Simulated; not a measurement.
# GaSi (quartet): one geometry, many settings at distance Si1–Ga2 = 3.944 Å

What do other methods and options give for GaSi (quartet) at this geometry, and how long do they take?

The runs use an electronic-structure code, Gaussian basis; the settings change from run to run.

23 further runs of the same task are left out: 2 for a known fault of the program, 18 that didn't finish, 3 set aside as unsound or not needed. Runs told in other sessions of the task aren't counted.

## (1) The geometry

The geometry derives from a PBE0/def2-TZVP stationary point (not a proven minimum). One bond is set to the value named and the two fragments are kept rigid. No spin-orbit coupling is included. The filled d shell of Ga may be among the frozen orbitals whatever the setting's name suggests.

2 atoms, charge 0, spin multiplicity 4.

Atoms are counted from 1 here; the program's logs count them from 0.

No contacts short enough for the rule that draws bonds.

## (2) BCCD(T) on UHF/cc-pVDZ

in.yaml

```yaml
crystal:
  periodic: [false, false, false]
  atoms:
    - {symbol: Si, position_ang: [0.000000, 0.000000, 0.000000]}
    - {symbol: Ga, position_ang: [0.000000, 0.000000, 3.944000]}
basis:
  gaussian: {orbitals: cc-pVDZ}
magnetization: {spin_polarized: true, initial_magnetization: 3}
hamiltonian: {pseudopotentials: {relativity: scalar}}
correlation: {method: bccd_t, electrons: outside_noble_gas}
output: {forces: true}
```

On the command line:

```bash
> dft run in.yaml --threads 1 --pin off --events-out ev --progress --plain --max-ram 2393MiB
```

What it wrote, shortened:

```text
Functional definition: HF
  name "HF"
  cite "Fock, Z. Phys. 61, 126 (1930) doi:10.1007/BF01340294"
  parent pbe
[...]
509 factors; integrals over basis functions are off by at most 4.8e-4 eV
[...]
mean field -60617.03263027 eV, -2227.6348614621 hartree, gradient 3.1e-6 eV, S^2 3.770426; 20 other end points of the search recorded, 0 dependent functions left out
determinant -60617.03263027 eV, -2227.6348614621 hartree, with singles and doubles -60620.08267578 eV, -2227.7469485670 hartree
determinant -60616.80758466 eV, -2227.6265911882 hartree, with singles and doubles -60619.82946503 eV, -2227.7376432438 hartree
determinant -60616.72650651 eV, -2227.6236116211 hartree, with singles and doubles -60619.68941794 eV, -2227.7324966081 hartree
determinant -60616.65758413 eV, -2227.6210787704 hartree, with singles and doubles -60619.61711712 eV, -2227.7298396020 hartree
determinant -60616.37445185 eV, -2227.6106738510 hartree, with singles and doubles -60619.87593305 eV, -2227.7393509120 hartree
determinant -60616.37379105 eV, -2227.6106495673 hartree, with singles and doubles -60619.36401886 eV, -2227.7205384124 hartree
determinant -60614.50648158 eV, -2227.5420272098 hartree, with singles and doubles -60617.96666245 eV, -2227.6691865115 hartree
determinant -60614.05352262 eV, -2227.5253812750 hartree, with singles and doubles -60615.90546457 eV, -2227.5934388864 hartree
determinant -60617.03263027 eV, -2227.6348614621 hartree, with singles and doubles -60620.08402998 eV, -2227.7469983328 hartree
determinant -60616.80758466 eV, -2227.6265911882 hartree, with singles and doubles -60619.83748013 eV, -2227.7379377931 hartree
determinant -60616.72650651 eV, -2227.6236116211 hartree, with singles and doubles -60619.68915898 eV, -2227.7324870916 hartree
determinant -60616.65758413 eV, -2227.6210787704 hartree, with singles and doubles -60619.61692409 eV, -2227.7298325081 hartree
determinant -60616.37445185 eV, -2227.6106738510 hartree, with singles and doubles -60619.93578119 eV, -2227.7415502905 hartree
19 core orbitals not correlated: weight in the atoms' cores, before any rotation towards them, 1.000 or more for the frozen orbitals, at most 0.000 for the correlated occupied ones
reference -60617.03263027 eV, -2227.6348614621 hartree; 5, 2 occupied and 21, 24 virtual orbitals, 509 factors
second order -2.14124958 eV of doubles, -0.00000000 eV of singles
cycle   1  -3.05324897 eV  change   -1.8e-3 eV  update   1.3e-2
[...]
cycle  18  -3.04335009 eV  change   -1.4e-8 eV  update   8.0e-8
perturbative correction -0.08699577 eV, -0.0031970355 hartree
[...]
Total energy: -60620.16297613 eV, -2227.7498995504 hartree
Relativity: scalar
Atom 0 at     0.000000     0.000000     0.000000 Å, force    -0.000000    -0.000000     0.766428 eV/Å
Atom 1 at     0.000000     0.000000     3.944000 Å, force     0.000000     0.000000    -0.766428 eV/Å
Dipole moment:    -0.000000    -0.000000     0.781540 e Å
```

Run time: 15 s. Hardware: 1 thread of Arm Neoverse V1, shared host.

From the report: ⟨S²⟩ of the determinant 3.770 (pure quartet: 3.75); correlation -3.1303 eV; largest double amplitude 0.09.

## (3) CCSDT on UHF/6-31G*

in.yaml

```yaml
crystal:
  periodic: [false, false, false]
  atoms:
    - {symbol: Si, position_ang: [0.000000, 0.000000, 0.000000]}
    - {symbol: Ga, position_ang: [0.000000, 0.000000, 3.944000]}
basis:
  gaussian: {orbitals: "6-31G*"}
magnetization: {spin_polarized: true, initial_magnetization: 3}
correlation: {method: ccsdt, electrons: outside_noble_gas}
```

Same command.

What it wrote, shortened:

```text
Functional definition: HF
  name "HF"
  cite "Fock, Z. Phys. 61, 126 (1930) doi:10.1007/BF01340294"
  parent pbe
[...]
795 factors; integrals over basis functions are off by at most 1.4e-7 eV
[...]
mean field -60185.83532458 eV, -2211.7886527540 hartree, gradient 2.5e-6 eV, S^2 3.767580; 25 other end points of the search recorded, 0 dependent functions left out
determinant -60185.83532458 eV, -2211.7886527540 hartree, with singles and doubles -60188.63909409 eV, -2211.8916893828 hartree
determinant -60185.60285256 eV, -2211.7801095647 hartree, with singles and doubles -60188.40251664 eV, -2211.8829953220 hartree
determinant -60185.51922441 eV, -2211.7770362870 hartree, with singles and doubles -60188.26288673 eV, -2211.8778640175 hartree
determinant -60185.45532783 eV, -2211.7746881308 hartree, with singles and doubles -60188.19437007 eV, -2211.8753460766 hartree
[...]
determinant -60185.60285256 eV, -2211.7801095647 hartree, with singles and doubles -60188.41153848 eV, -2211.8833268685 hartree
determinant -60185.51922441 eV, -2211.7770362870 hartree, with singles and doubles -60188.26266766 eV, -2211.8778559668 hartree
determinant -60185.45532783 eV, -2211.7746881308 hartree, with singles and doubles -60188.19423715 eV, -2211.8753411919 hartree
determinant -60185.20736704 eV, -2211.7655757401 hartree, with singles and doubles -60188.47630014 eV, -2211.8857068158 hartree
19 core orbitals not correlated: weight in the atoms' cores, before any rotation towards them, 1.000 or more for the frozen orbitals, at most 0.000 for the correlated occupied ones
reference -60185.83532458 eV, -2211.7886527540 hartree; 5, 2 occupied and 30, 33 virtual orbitals, 795 factors
second order -1.97820776 eV of doubles, -0.00000000 eV of singles
cycle   1  -2.50926546 eV  change   -5.3e-1 eV  update   7.9e-2
[...]
cycle  25  -2.96207744 eV  change   -3.4e-7 eV  update   3.3e-7
Total energy: -60188.79740202 eV, -2211.8975070922 hartree
```

Wall time 31 s (1 thread of Arm Neoverse V1, shared host).

From the report: ⟨S²⟩ of the determinant 3.768 (pure quartet: 3.75); correlation -2.9621 eV; T1 0.083; largest double amplitude 0.26.

## (4) HF (ROHF)/6-31G

in.yaml

```yaml
crystal:
  periodic: [false, false, false]
  atoms:
    - {symbol: Si, position_ang: [0.000000, 0.000000, 0.000000]}
    - {symbol: Ga, position_ang: [0.000000, 0.000000, 3.944000]}
basis:
  gaussian: {orbitals: 6-31G}
magnetization: {spin_polarized: false, initial_magnetization: 3}
hamiltonian: {xc: hf}
output: {orbitals: {seedname: orbitals}}
```

Launched as before.

What it wrote, shortened:

```text
Functional definition: HF
  name "HF"
  cite "Fock, Z. Phys. 61, 126 (1930) doi:10.1007/BF01340294"
  parent pbe
[...]
392 factors; integrals over basis functions are off by at most 3.3e-4 eV
[...]
mean field -60184.41687075 eV, -2211.7365255370 hartree, gradient 6.4e-6 eV, S^2 3.750000; 5 other end points of the search recorded, 0 dependent functions left out
reference -60184.41687075 eV, -2211.7365255370 hartree; 24, 21 occupied and 18, 21 virtual orbitals, 392 factors
Total energy: -60184.41687075 eV, -2211.7365255370 hartree
```

Run time: 2 s. Hardware: 1 thread of Arm Neoverse V1, shared host.

## (5) MRCISD+Q(5,8)/cc-pVDZ

in.yaml

```yaml
crystal:
  periodic: [false, false, false]
  atoms:
    - {symbol: Si, position_ang: [0.000000, 0.000000, 0.000000]}
    - {symbol: Ga, position_ang: [0.000000, 0.000000, 3.944000]}
basis:
  gaussian: {orbitals: cc-pVDZ}
magnetization: {spin_polarized: false, initial_magnetization: 3}
correlation: {method: fic_mrcisd_q, electrons: outside_noble_gas, active_space: {window: {electrons: 5, orbitals: 8}}}
```

Launched as before.

What it wrote, shortened:

```text
Functional definition: HF
  name "HF"
  cite "Fock, Z. Phys. 61, 126 (1930) doi:10.1007/BF01340294"
  parent pbe
[...]
509 factors; integrals over basis functions are off by at most 4.8e-4 eV
[...]
mean field -60192.91325866 eV, -2212.0487620337 hartree, gradient 5.7e-6 eV, S^2 3.750000; 18 other end points of the search recorded, 0 dependent functions left out
reference -60192.91325866 eV, -2212.0487620337 hartree; 24, 21 occupied and 21, 24 virtual orbitals, 509 factors
state -60193.84408570 eV, -2212.0829692964 hartree
contracted CI cycle   1: correlation 0.00000000 eV, 0.0000000000 hartree, residual 8.18e0 eV
contracted CI cycle   2: correlation -2.10938703 eV, -0.0775185436 hartree, residual 1.46e0 eV
contracted CI cycle   3: correlation -2.19144074 eV, -0.0805339619 hartree, residual 4.95e-1 eV
contracted CI cycle   4: correlation -2.20089463 eV, -0.0808813857 hartree, residual 1.90e-1 eV
contracted CI cycle   5: correlation -2.20217047 eV, -0.0809282722 hartree, residual 6.88e-2 eV
contracted CI cycle   6: correlation -2.20236915 eV, -0.0809355735 hartree, residual 3.10e-2 eV
contracted CI cycle   7: correlation -2.20241064 eV, -0.0809370982 hartree, residual 1.66e-2 eV
contracted CI cycle   8: correlation -2.20242265 eV, -0.0809375397 hartree, residual 8.92e-3 eV
contracted CI cycle   9: correlation -2.20242560 eV, -0.0809376480 hartree, residual 3.66e-3 eV
contracted CI cycle  10: correlation -2.20242611 eV, -0.0809376665 hartree, residual 1.44e-3 eV
contracted CI cycle  11: correlation -2.20242618 eV, -0.0809376693 hartree, residual 5.78e-4 eV
state -60193.84408570 eV, -2212.0829692964 hartree; corrected -60196.22596202 eV, -2212.1705016367 hartree
Total energy: -60196.22596202 eV, -2212.1705016367 hartree
```

Wall time 22 s (1 thread of Arm Neoverse V1, shared host).

From the report: 280 determinants; active occupations 1.91, 1.00, 1.00, 0.99, 0.04, 0.03, 0.01, 0.01.

## (6) All runs side by side

Where basis and cores are those of an earlier FCI/cc-pVDZ run (-60196.2983 eV), and the records show the same count of frozen orbitals and kind of state, the miss against it is given; a blank cell means that this couldn't be shown.

```
                                  level         correlated  functions  energy (eV)  from FCI (meV)  time
BCCD(T) on UHF/cc-pVDZ (relativity set)  outside noble gas         45  -60620.1630                  15 s
                    CCSDT on UHF/6-31G*  outside noble gas         54  -60188.7974                  31 s
                        HF (ROHF)/6-31G                            42  -60184.4169                   2 s
                  MRCISD+Q(5,8)/cc-pVDZ  outside noble gas         45  -60196.2260            72.3  22 s
```

## (7) Results

| quantity | value |
| --- | --- |
| runs | 4 |
| quickest | HF (ROHF)/6-31G, 2 s |
| slowest | CCSDT on UHF/6-31G*, 31 s |

In words: Total energies in different bases, with other cores or another treatment of relativity can't be set against each other. «valence» and «outside noble gas» are the program's key words; the logs give how many orbitals each freezes, and for Ga to Kr the 3d shell needn't follow the word's plain sense. CCSDT on UHF/6-31G* took 16 times as long as HF (ROHF)/6-31G; the jobs differ in more than the method.
